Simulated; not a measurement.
# BGeH (singlet): BHLYP, wB97M-V over a scan of the distance B2–H3, cc-pVDZ

Aim: run BGeH (singlet) with these functionals over a scan of the distance B2–H3, and hold them against the top wave-function level at the same points.

The runs use an electronic-structure code, Gaussian basis; cc-pVDZ, all electrons in the functionals.

The runs, in order: BHLYP, wB97M-V, at 0.957 Å; 1.075 Å; 1.188 Å; 1.321 Å; 1.431 Å; 1.628 Å; 1.900 Å; 2.151 Å; 2.568 Å; 3.202 Å; 3.985 Å.

16 further runs of the same task are left out: 12 that didn't finish, 4 set aside as unsound or not needed.

## (1) The system

The geometry derives from a PBE0/def2-TZVP stationary point (not a proven minimum). One bond is set to the value named and the two fragments are kept rigid. No spin-orbit coupling is included. The filled d shell of Ge may be among the frozen orbitals whatever the setting's name suggests; the logs give the count.

3 atoms, charge 0, spin multiplicity 1.

Atoms are counted from 1 here; the program's logs count them from 0.

Bond lengths: Ge1–B2 1.963 Å, B2–H3 1.188 Å. Angles: Ge1–B2–H3 180.0°.

No dispersion term is added; wB97M-V holds VV10 nonlocal correlation.

The geometry shown and the zero of energy belong to the point 1.188 Å. The yardstick, UCCSD(T), and other wave-function levels (R restricted, U unrestricted, valence and pair active spaces) come from earlier runs.

## (2) BHLYP, 0.957 Å

in.yaml

```yaml
crystal:
  periodic: [false, false, false]
  atoms:
    - {symbol: Ge, position_ang: [0.000000, 0.000000, 1.627540]}
    - {symbol: B, position_ang: [0.000000, 0.000000, -0.335270]}
    - {symbol: H, position_ang: [0.000000, 0.000000, -1.292270]}
basis:
  gaussian: {orbitals: cc-pVDZ}
magnetization: {spin_polarized: true, initial_magnetization: 0}
hamiltonian: {xc: {name: BHLYP}}
```

Started as:

```sh
> dft run in.yaml --threads 1 --pin off --events-out ev --progress --plain --max-ram 2393MiB
```

Standard output:

```text
Functional definition: BHLYP
  name "BHLYP"
  cite "Becke, J. Chem. Phys. 98, 1372 (1993) doi:10.1063/1.464304"
  cite "Becke, Phys. Rev. A 38, 3098 (1988) doi:10.1103/PhysRevA.38.3098"
  cite "Lee, Yang & Parr, Phys. Rev. B 37, 785 (1988) doi:10.1103/PhysRevB.37.785"
  parameter a = 0.5
  exchange = (1 - a)*b88_x + a*exact_x
  correlation = lyp_c
504 factors; integrals over basis functions are off by at most 1.2e-3 eV
mean field evaluation 1: about -57202.9653 eV, gradient 1.2e1 eV
mean field evaluation 2: about -57202.8867 eV, gradient 1.2e1 eV
mean field evaluation 4: about -57204.1506 eV, gradient 2.2e-1 eV
mean field evaluation 8: about -57204.1606 eV, gradient 2.1e-3 eV
mean field evaluation 16: about -57204.6829 eV, gradient 8.1e-1 eV
mean field evaluation 32: about -57204.1525 eV, gradient 1.5e-1 eV
mean field -57204.80097355 eV, -2102.2376609712 hartree, gradient 1.8e-5 eV, S^2 1.004375; 7 other end points of the search recorded, 0 dependent functions left out
reference -57204.80109720 eV, -2102.2376655151 hartree; 19, 19 occupied and 27, 27 virtual orbitals, 504 factors
Total energy: -57204.80109720 eV, -2102.2376655151 hartree
```

It took 2.2 s on 1 thread of Intel Xeon 6975P-C, shared host.

From the report: ⟨S²⟩ of the determinant 1.004 (pure singlet: 0.00). The determinant is far from a pure spin state, so its energy mixes those of several spin states (harmless only where they are near-degenerate, as at dissociation).

## (3) BHLYP, 1.075 Å

in.yaml

```yaml
crystal:
  periodic: [false, false, false]
  atoms:
    - {symbol: Ge, position_ang: [0.000000, 0.000000, 1.666873]}
    - {symbol: B, position_ang: [0.000000, 0.000000, -0.295937]}
    - {symbol: H, position_ang: [0.000000, 0.000000, -1.370937]}
basis:
  gaussian: {orbitals: cc-pVDZ}
magnetization: {spin_polarized: true, initial_magnetization: 0}
hamiltonian: {xc: {name: BHLYP}}
```

Launched as before.

Standard output:

```text
Functional definition: BHLYP
  name "BHLYP"
  cite "Becke, J. Chem. Phys. 98, 1372 (1993) doi:10.1063/1.464304"
  cite "Becke, Phys. Rev. A 38, 3098 (1988) doi:10.1103/PhysRevA.38.3098"
  cite "Lee, Yang & Parr, Phys. Rev. B 37, 785 (1988) doi:10.1103/PhysRevB.37.785"
  parameter a = 0.5
  exchange = (1 - a)*b88_x + a*exact_x
  correlation = lyp_c
506 factors; integrals over basis functions are off by at most 9.9e-4 eV
mean field evaluation 1: about -57204.1833 eV, gradient 9.6e0 eV
mean field evaluation 2: about -57204.1719 eV, gradient 9.6e0 eV
mean field evaluation 4: about -57205.0054 eV, gradient 2.0e-1 eV
mean field evaluation 8: about -57205.0145 eV, gradient 2.0e-3 eV
mean field evaluation 16: about -57205.5381 eV, gradient 8.1e-1 eV
mean field evaluation 32: about -57205.0070 eV, gradient 1.5e-1 eV
mean field -57205.65651764 eV, -2102.2691016365 hartree, gradient 1.3e-5 eV, S^2 1.004420; 7 other end points of the search recorded, 0 dependent functions left out
reference -57205.65663972 eV, -2102.2691061229 hartree; 19, 19 occupied and 27, 27 virtual orbitals, 506 factors
Total energy: -57205.65663972 eV, -2102.2691061229 hartree
```

Run time: 2.3 s. Hardware: 1 thread of Intel Xeon 6975P-C, shared host.

From the report: ⟨S²⟩ of the determinant 1.004 (pure singlet: 0.00). The determinant is far from a pure spin state, so its energy mixes those of several spin states (harmless only where they are near-degenerate, as at dissociation).

## (4) BHLYP, 1.188 Å

in.yaml

```yaml
crystal:
  periodic: [false, false, false]
  atoms:
    - {symbol: Ge, position_ang: [0.000000, 0.000000, 1.704490]}
    - {symbol: B, position_ang: [0.000000, 0.000000, -0.258320]}
    - {symbol: H, position_ang: [0.000000, 0.000000, -1.446169]}
basis:
  gaussian: {orbitals: cc-pVDZ}
magnetization: {spin_polarized: true, initial_magnetization: 0}
hamiltonian: {xc: {name: BHLYP}}
```

The command is unchanged.

Standard output:

```text
Functional definition: BHLYP
  name "BHLYP"
  cite "Becke, J. Chem. Phys. 98, 1372 (1993) doi:10.1063/1.464304"
  cite "Becke, Phys. Rev. A 38, 3098 (1988) doi:10.1103/PhysRevA.38.3098"
  cite "Lee, Yang & Parr, Phys. Rev. B 37, 785 (1988) doi:10.1103/PhysRevB.37.785"
  parameter a = 0.5
  exchange = (1 - a)*b88_x + a*exact_x
  correlation = lyp_c
506 factors; integrals over basis functions are off by at most 9.9e-4 eV
mean field evaluation 1: about -57204.5975 eV, gradient 8.2e0 eV
mean field evaluation 2: about -57204.6248 eV, gradient 8.0e0 eV
mean field evaluation 4: about -57205.2105 eV, gradient 2.0e-1 eV
mean field evaluation 8: about -57205.2188 eV, gradient 2.0e-3 eV
mean field evaluation 16: about -57205.7440 eV, gradient 8.1e-1 eV
mean field evaluation 32: about -57205.2182 eV, gradient 4.9e-2 eV
mean field -57205.86287139 eV, -2102.2766849971 hartree, gradient 8.0e-5 eV, S^2 1.004466; 7 other end points of the search recorded, 0 dependent functions left out
reference -57205.86299269 eV, -2102.2766894549 hartree; 19, 19 occupied and 27, 27 virtual orbitals, 506 factors
Total energy: -57205.86299269 eV, -2102.2766894549 hartree
```

It took 2.1 s on 1 thread of Intel Xeon 6975P-C, shared host.

From the report: ⟨S²⟩ of the determinant 1.004 (pure singlet: 0.00). The determinant is far from a pure spin state, so its energy mixes those of several spin states (harmless only where they are near-degenerate, as at dissociation).

## (5) BHLYP, 1.321 Å

in.yaml

```yaml
crystal:
  periodic: [false, false, false]
  atoms:
    - {symbol: Ge, position_ang: [0.000000, 0.000000, 1.748873]}
    - {symbol: B, position_ang: [0.000000, 0.000000, -0.213937]}
    - {symbol: H, position_ang: [0.000000, 0.000000, -1.534937]}
basis:
  gaussian: {orbitals: cc-pVDZ}
magnetization: {spin_polarized: true, initial_magnetization: 0}
hamiltonian: {xc: {name: BHLYP}}
```

Launched as before.

Standard output:

```text
Functional definition: BHLYP
  name "BHLYP"
  cite "Becke, J. Chem. Phys. 98, 1372 (1993) doi:10.1063/1.464304"
  cite "Becke, Phys. Rev. A 38, 3098 (1988) doi:10.1103/PhysRevA.38.3098"
  cite "Lee, Yang & Parr, Phys. Rev. B 37, 785 (1988) doi:10.1103/PhysRevB.37.785"
  parameter a = 0.5
  exchange = (1 - a)*b88_x + a*exact_x
  correlation = lyp_c
506 factors; integrals over basis functions are off by at most 9.9e-4 eV
mean field evaluation 1: about -57204.5556 eV, gradient 7.0e0 eV
mean field evaluation 2: about -57204.6113 eV, gradient 6.7e0 eV
mean field evaluation 4: about -57205.0251 eV, gradient 2.0e-1 eV
mean field evaluation 8: about -57205.0329 eV, gradient 1.7e-3 eV
mean field evaluation 16: about -57205.5604 eV, gradient 8.2e-1 eV
mean field evaluation 32: about -57205.0264 eV, gradient 1.4e-1 eV
mean field -57205.67977214 eV, -2102.2699562236 hartree, gradient 1.6e-5 eV, S^2 1.004523; 7 other end points of the search recorded, 0 dependent functions left out
reference -57205.67989408 eV, -2102.2699607048 hartree; 19, 19 occupied and 27, 27 virtual orbitals, 506 factors
Total energy: -57205.67989408 eV, -2102.2699607048 hartree
```

Wall time 2.3 s (1 thread of Intel Xeon 6975P-C, shared host).

From the report: ⟨S²⟩ of the determinant 1.005 (pure singlet: 0.00). The determinant is far from a pure spin state, so its energy mixes those of several spin states (harmless only where they are near-degenerate, as at dissociation).

From 1.188 Å: +17.7 kJ/mol.

## (6) BHLYP, 1.431 Å

in.yaml

```yaml
crystal:
  periodic: [false, false, false]
  atoms:
    - {symbol: Ge, position_ang: [0.000000, 0.000000, 1.785540]}
    - {symbol: B, position_ang: [0.000000, 0.000000, -0.177270]}
    - {symbol: H, position_ang: [0.000000, 0.000000, -1.608270]}
basis:
  gaussian: {orbitals: cc-pVDZ}
magnetization: {spin_polarized: true, initial_magnetization: 0}
hamiltonian: {xc: {name: BHLYP}}
```

Same command.

Standard output:

```text
Functional definition: BHLYP
  name "BHLYP"
  cite "Becke, J. Chem. Phys. 98, 1372 (1993) doi:10.1063/1.464304"
  cite "Becke, Phys. Rev. A 38, 3098 (1988) doi:10.1103/PhysRevA.38.3098"
  cite "Lee, Yang & Parr, Phys. Rev. B 37, 785 (1988) doi:10.1103/PhysRevB.37.785"
  parameter a = 0.5
  exchange = (1 - a)*b88_x + a*exact_x
  correlation = lyp_c
506 factors; integrals over basis functions are off by at most 1.1e-3 eV
mean field evaluation 1: about -57204.2820 eV, gradient 6.4e0 eV
mean field evaluation 2: about -57204.3538 eV, gradient 5.9e0 eV
mean field evaluation 4: about -57204.6836 eV, gradient 1.9e-1 eV
mean field evaluation 8: about -57204.6905 eV, gradient 1.7e-3 eV
mean field evaluation 16: about -57205.2200 eV, gradient 8.2e-1 eV
mean field evaluation 32: about -57204.6735 eV, gradient 2.3e-1 eV
mean field -57205.33987023 eV, -2102.2574650588 hartree, gradient 2.0e-5 eV, S^2 1.004571; 6 other end points of the search recorded, 0 dependent functions left out
reference -57205.33999374 eV, -2102.2574695980 hartree; 19, 19 occupied and 27, 27 virtual orbitals, 506 factors
Total energy: -57205.33999374 eV, -2102.2574695980 hartree
```

Wall time 2.2 s (1 thread of Intel Xeon 6975P-C, shared host).

From the report: ⟨S²⟩ of the determinant 1.005 (pure singlet: 0.00). The determinant is far from a pure spin state, so its energy mixes those of several spin states (harmless only where they are near-degenerate, as at dissociation).

From 1.188 Å: +50.5 kJ/mol.

## (7) BHLYP, 1.628 Å

in.yaml

```yaml
crystal:
  periodic: [false, false, false]
  atoms:
    - {symbol: Ge, position_ang: [0.000000, 0.000000, 1.851207]}
    - {symbol: B, position_ang: [0.000000, 0.000000, -0.111603]}
    - {symbol: H, position_ang: [0.000000, 0.000000, -1.739603]}
basis:
  gaussian: {orbitals: cc-pVDZ}
magnetization: {spin_polarized: true, initial_magnetization: 0}
hamiltonian: {xc: {name: BHLYP}}
```

Same command.

Standard output:

```text
Functional definition: BHLYP
  name "BHLYP"
  cite "Becke, J. Chem. Phys. 98, 1372 (1993) doi:10.1063/1.464304"
  cite "Becke, Phys. Rev. A 38, 3098 (1988) doi:10.1103/PhysRevA.38.3098"
  cite "Lee, Yang & Parr, Phys. Rev. B 37, 785 (1988) doi:10.1103/PhysRevB.37.785"
  parameter a = 0.5
  exchange = (1 - a)*b88_x + a*exact_x
  correlation = lyp_c
506 factors; integrals over basis functions are off by at most 1.0e-3 eV
mean field evaluation 1: about -57203.5448 eV, gradient 5.5e0 eV
mean field evaluation 2: about -57203.6390 eV, gradient 5.1e0 eV
mean field evaluation 4: about -57203.8910 eV, gradient 1.9e-1 eV
mean field evaluation 8: about -57203.8971 eV, gradient 6.3e-3 eV
mean field evaluation 16: about -57204.0078 eV, gradient 7.1e-1 eV
mean field evaluation 32: about -57203.8869 eV, gradient 1.7e-1 eV
mean field -57204.55091764 eV, -2102.2284715862 hartree, gradient 7.9e-5 eV, S^2 1.004655; 5 other end points of the search recorded, 0 dependent functions left out
reference -57204.55104522 eV, -2102.2284762746 hartree; 19, 19 occupied and 27, 27 virtual orbitals, 506 factors
Total energy: -57204.55104522 eV, -2102.2284762746 hartree
```

Run time: 2.1 s. Hardware: 1 thread of Intel Xeon 6975P-C, shared host.

From the report: ⟨S²⟩ of the determinant 1.005 (pure singlet: 0.00). The determinant is far from a pure spin state, so its energy mixes those of several spin states (harmless only where they are near-degenerate, as at dissociation).

From 1.188 Å: +126.6 kJ/mol.

## (8) BHLYP, 1.900 Å

in.yaml

```yaml
crystal:
  periodic: [false, false, false]
  atoms:
    - {symbol: Ge, position_ang: [0.000000, 0.000000, 1.941873]}
    - {symbol: B, position_ang: [0.000000, 0.000000, -0.020937]}
    - {symbol: H, position_ang: [0.000000, 0.000000, -1.920937]}
basis:
  gaussian: {orbitals: cc-pVDZ}
magnetization: {spin_polarized: true, initial_magnetization: 0}
hamiltonian: {xc: {name: BHLYP}}
```

Launched as before.

Standard output (excerpt; [...] marks lines left out):

```text
Functional definition: BHLYP
  name "BHLYP"
  cite "Becke, J. Chem. Phys. 98, 1372 (1993) doi:10.1063/1.464304"
  cite "Becke, Phys. Rev. A 38, 3098 (1988) doi:10.1103/PhysRevA.38.3098"
  cite "Lee, Yang & Parr, Phys. Rev. B 37, 785 (1988) doi:10.1103/PhysRevB.37.785"
[...]
506 factors; integrals over basis functions are off by at most 1.8e-3 eV
[...]
mean field -57203.40414434 eV, -2102.1863284447 hartree, gradient 1.6e-5 eV, S^2 1.004760; 8 other end points of the search recorded, 0 dependent functions left out
reference -57203.40427560 eV, -2102.1863332684 hartree; 19, 19 occupied and 27, 27 virtual orbitals, 506 factors
Total energy: -57203.40427560 eV, -2102.1863332684 hartree
```

Wall time 2.6 s (1 thread of Intel Xeon 6975P-C, shared host).

From the report: ⟨S²⟩ of the determinant 1.005 (pure singlet: 0.00). The determinant is far from a pure spin state, so its energy mixes those of several spin states (harmless only where they are near-degenerate, as at dissociation).

From 1.188 Å: +237.2 kJ/mol.

## (9) BHLYP, 2.151 Å

in.yaml

```yaml
crystal:
  periodic: [false, false, false]
  atoms:
    - {symbol: Ge, position_ang: [0.000000, 0.000000, -2.025540]}
    - {symbol: B, position_ang: [0.000000, 0.000000, -0.062730]}
    - {symbol: H, position_ang: [0.000000, 0.000000, 2.088270]}
basis:
  gaussian: {orbitals: cc-pVDZ}
magnetization: {spin_polarized: true, initial_magnetization: 0}
hamiltonian: {xc: {name: BHLYP}}
```

The command is unchanged.

Standard output (excerpt; [...] marks lines left out):

```text
Functional definition: BHLYP
  name "BHLYP"
  cite "Becke, J. Chem. Phys. 98, 1372 (1993) doi:10.1063/1.464304"
  cite "Becke, Phys. Rev. A 38, 3098 (1988) doi:10.1103/PhysRevA.38.3098"
  cite "Lee, Yang & Parr, Phys. Rev. B 37, 785 (1988) doi:10.1103/PhysRevB.37.785"
[...]
506 factors; integrals over basis functions are off by at most 1.8e-3 eV
[...]
mean field -57202.50271230 eV, -2102.1532014282 hartree, gradient 1.1e-5 eV, S^2 1.252176; 10 other end points of the search recorded, 0 dependent functions left out
reference -57202.50284555 eV, -2102.1532063248 hartree; 19, 19 occupied and 27, 27 virtual orbitals, 506 factors
Total energy: -57202.50284555 eV, -2102.1532063248 hartree
```

Wall time 3.1 s (1 thread of Intel Xeon 6975P-C, shared host).

From the report: ⟨S²⟩ of the determinant 1.252 (pure singlet: 0.00). The determinant is far from a pure spin state, so its energy mixes those of several spin states (harmless only where they are near-degenerate, as at dissociation).

From 1.188 Å: +324.2 kJ/mol.

## (10) BHLYP, 2.568 Å

in.yaml

```yaml
crystal:
  periodic: [false, false, false]
  atoms:
    - {symbol: Ge, position_ang: [0.000000, 0.000000, -2.164540]}
    - {symbol: B, position_ang: [0.000000, 0.000000, -0.201730]}
    - {symbol: H, position_ang: [0.000000, 0.000000, 2.366270]}
basis:
  gaussian: {orbitals: cc-pVDZ}
magnetization: {spin_polarized: true, initial_magnetization: 0}
hamiltonian: {xc: {name: BHLYP}}
```

The command is unchanged.

Standard output (excerpt; [...] marks lines left out):

```text
Functional definition: BHLYP
  name "BHLYP"
  cite "Becke, J. Chem. Phys. 98, 1372 (1993) doi:10.1063/1.464304"
  cite "Becke, Phys. Rev. A 38, 3098 (1988) doi:10.1103/PhysRevA.38.3098"
  cite "Lee, Yang & Parr, Phys. Rev. B 37, 785 (1988) doi:10.1103/PhysRevB.37.785"
[...]
504 factors; integrals over basis functions are off by at most 1.0e-3 eV
[...]
mean field -57201.79217641 eV, -2102.1270897158 hartree, gradient 1.9e-5 eV, S^2 1.743862; 15 other end points of the search recorded, 0 dependent functions left out
reference -57201.79231502 eV, -2102.1270948096 hartree; 19, 19 occupied and 27, 27 virtual orbitals, 504 factors
Total energy: -57201.79231502 eV, -2102.1270948096 hartree
```

Run time: 4.2 s. Hardware: 1 thread of Intel Xeon 6975P-C, shared host.

From the report: ⟨S²⟩ of the determinant 1.744 (pure singlet: 0.00). The determinant is far from a pure spin state, so its energy mixes those of several spin states (harmless only where they are near-degenerate, as at dissociation).

From 1.188 Å: +392.8 kJ/mol.

## (11) BHLYP, 3.202 Å

in.yaml

```yaml
crystal:
  periodic: [false, false, false]
  atoms:
    - {symbol: Ge, position_ang: [0.000000, 0.000000, -2.375873]}
    - {symbol: B, position_ang: [0.000000, 0.000000, -0.413063]}
    - {symbol: H, position_ang: [0.000000, 0.000000, 2.788937]}
basis:
  gaussian: {orbitals: cc-pVDZ}
magnetization: {spin_polarized: true, initial_magnetization: 0}
hamiltonian: {xc: {name: BHLYP}}
```

Same command.

Standard output (excerpt; [...] marks lines left out):

```text
Functional definition: BHLYP
  name "BHLYP"
  cite "Becke, J. Chem. Phys. 98, 1372 (1993) doi:10.1063/1.464304"
  cite "Becke, Phys. Rev. A 38, 3098 (1988) doi:10.1103/PhysRevA.38.3098"
  cite "Lee, Yang & Parr, Phys. Rev. B 37, 785 (1988) doi:10.1103/PhysRevB.37.785"
[...]
504 factors; integrals over basis functions are off by at most 1.0e-3 eV
[...]
mean field -57201.50233959 eV, -2102.1164384090 hartree, gradient 7.5e-6 eV, S^2 1.963806; 10 other end points of the search recorded, 0 dependent functions left out
reference -57201.50249151 eV, -2102.1164439922 hartree; 19, 19 occupied and 27, 27 virtual orbitals, 504 factors
Total energy: -57201.50249151 eV, -2102.1164439922 hartree
```

Run time: 4.5 s. Hardware: 1 thread of Intel Xeon 6975P-C, shared host.

From the report: ⟨S²⟩ of the determinant 1.964 (pure singlet: 0.00). The determinant is far from a pure spin state, so its energy mixes those of several spin states (harmless only where they are near-degenerate, as at dissociation).

From 1.188 Å: +420.7 kJ/mol.

## (12) BHLYP, 3.985 Å

in.yaml

```yaml
crystal:
  periodic: [false, false, false]
  atoms:
    - {symbol: Ge, position_ang: [0.000000, 0.000000, -2.636873]}
    - {symbol: B, position_ang: [0.000000, 0.000000, -0.674063]}
    - {symbol: H, position_ang: [0.000000, 0.000000, 3.310937]}
basis:
  gaussian: {orbitals: cc-pVDZ}
magnetization: {spin_polarized: true, initial_magnetization: 0}
hamiltonian: {xc: {name: BHLYP}}
```

Launched as before.

Standard output (excerpt; [...] marks lines left out):

```text
Functional definition: BHLYP
  name "BHLYP"
  cite "Becke, J. Chem. Phys. 98, 1372 (1993) doi:10.1063/1.464304"
  cite "Becke, Phys. Rev. A 38, 3098 (1988) doi:10.1103/PhysRevA.38.3098"
  cite "Lee, Yang & Parr, Phys. Rev. B 37, 785 (1988) doi:10.1103/PhysRevB.37.785"
[...]
504 factors; integrals over basis functions are off by at most 1.0e-3 eV
[...]
mean field -57201.44501697 eV, -2102.1143318416 hartree, gradient 2.2e-6 eV, S^2 2.019440; 5 other end points of the search recorded, 0 dependent functions left out
reference -57201.44518384 eV, -2102.1143379738 hartree; 19, 19 occupied and 27, 27 virtual orbitals, 504 factors
Total energy: -57201.44518384 eV, -2102.1143379738 hartree
```

Wall time 4.3 s (1 thread of Intel Xeon 6975P-C, shared host).

From the report: ⟨S²⟩ of the determinant 2.019 (pure singlet: 0.00). The determinant is far from a pure spin state, so its energy mixes those of several spin states (harmless only where they are near-degenerate, as at dissociation).

From 1.188 Å: +426.3 kJ/mol.

## (13) wB97M-V, 0.957 Å

in.yaml

```yaml
crystal:
  periodic: [false, false, false]
  atoms:
    - {symbol: Ge, position_ang: [0.000000, 0.000000, 1.627540]}
    - {symbol: B, position_ang: [0.000000, 0.000000, -0.335270]}
    - {symbol: H, position_ang: [0.000000, 0.000000, -1.292270]}
basis:
  gaussian: {orbitals: cc-pVDZ}
magnetization: {spin_polarized: true, initial_magnetization: 0}
hamiltonian: {xc: {name: wB97M-V}}
output: {forces: true, orbitals: {seedname: orbitals}}
```

The command is unchanged.

Standard output (excerpt; [...] marks lines left out):

```text
Functional definition: wB97M-V
  name "wB97M-V"
  cite "Mardirossian & Head-Gordon, J. Chem. Phys. 144, 214110 (2016) doi:10.1063/1.4952647"
  cite "Becke, J. Chem. Phys. 107, 8554 (1997) doi:10.1063/1.475007"
  cite "Vydrov & Van Voorhis, J. Chem. Phys. 133, 244103 (2010) doi:10.1063/1.3521275"
  # Of w^i u^j: cxij and so on, Table III.
[...]
  gx(w, u) = 1 - cx + cx01*u + cx10*w
  gss(w, u) = css00 + css04*u^4 + css10*w + css20*w^2 + css43*w^4*u^3
  gos(w, u) = cos00 + cos10*w + (cos20 + cos21*u)*w^2 + (cos60 + cos61*u)*w^6
[...]
      + integral(e_c_pw_mod_opposite_spin*gos(b97_w_opposite, b97_u_opposite)) + vv10(b, c)
504 factors; integrals over basis functions are off by at most 1.2e-3 eV
148 factors; integrals over basis functions are off by at most 8.0e-6 eV
[...]
mean field -57201.97857360 eV, -2102.1339396861 hartree, gradient 1.5e-5 eV, S^2 1.002310; 5 other end points of the search recorded, 0 dependent functions left out
[...]
reference -57201.97860311 eV, -2102.1339407708 hartree; 19, 19 occupied and 27, 27 virtual orbitals, 504 factors
Total energy: -57201.97860311 eV, -2102.1339407708 hartree
Atom 0 at     0.000000     0.000000     1.627540 Å, force    -0.000000    -0.000000    -0.568861 eV/Å
Atom 1 at     0.000000     0.000000    -0.335270 Å, force    -0.000000    -0.000000    11.783100 eV/Å
Atom 2 at     0.000000     0.000000    -1.292270 Å, force    -0.000000     0.000000   -11.214239 eV/Å
Dipole moment:     0.000000    -0.000000    -0.186239 e Å
```

It took 8 s on 1 thread of Intel Xeon 6975P-C, shared host.

From the report: ⟨S²⟩ of the determinant 1.002 (pure singlet: 0.00). The determinant is far from a pure spin state, so its energy mixes those of several spin states (harmless only where they are near-degenerate, as at dissociation).

[end of part 1 of 2]
